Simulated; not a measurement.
**Hf in [Xe] 4f14 5d2 6s2: an all-electron calculation**

Wanted: eigenvalues, radial structure and energy terms of neutral hafnium.

The numbers are computed with a radial shooting solver on a logarithmic mesh, Libxc functionals (scalar-relativistic Kohn-Sham, B86b exchange with PBE correlation, spin-polarised, spherical densities, finite nucleus; open shells are filled with parallel spins first), except any that are marked as measured or tabulated.

## Step 1: The atom as given

- element: hafnium (Z = 72)
- charge: 0
- electrons: 72
- configuration: [Xe] 4f14 5d2 6s2
- nuclear rms radius: 5.347 fm

Outer shells as boxes (Hund's rule):

Hf
```
[Xe] core
4f [↑↓][↑↓][↑↓][↑↓][↑↓][↑↓][↑↓]
5d [↑ ][↑ ][  ][  ][  ]
6s [↑↓]
```

## Step 2: Self-consistent calculation

Settings of this run:

```text
Z 72
configuration [Xe] 4f14 5d2 6s2
relativity scalar-relativistic
functional b86_mgc,pbe
spin polarised
nucleus finite rms 5.347 fm
c 137.035999084
```

Q: Predict the outcome of this run.

**Answer**, as computed:

| quantity | value |
| --- | --- |
| total energy | -15077.3607 hartree |
| exchange-correlation share of it | 2.05 % |
| −T/E | 1.0953 |
| highest occupied level | 5d up, -3.105 eV |
| most extended occupied level | 6s down, <r> = 3.52 bohr |
| radius at density 0.001 e/bohr³ | 4.98 bohr |
| maxima of the radial density | 4 |
| ionisation energy, NIST | 6.825 (exp.) eV |

What this shows: 6 principal shells are occupied and 4 maxima appear in the radial density; where shells overlap, one shows as a shoulder or not at all. −T/E is 1.095: with relativity the kinetic term as defined here no longer equals −E. The top level binds by 3.105 eV, 45 % of the NIST ionisation energy of 6.825 eV; the potential of a semilocal functional falls off too fast, so its top eigenvalue is too shallow. Open shells are spherical and high-spin; term and fine-structure splittings are not resolved. Spin-orbit splitting is averaged out at the scalar-relativistic level.

**Sources of the measured values.**

NIST reports: ionisation energy of Hf 6.82507 eV.

The run behind this took 0.58 s (wall time) on one thread (processor not recorded).
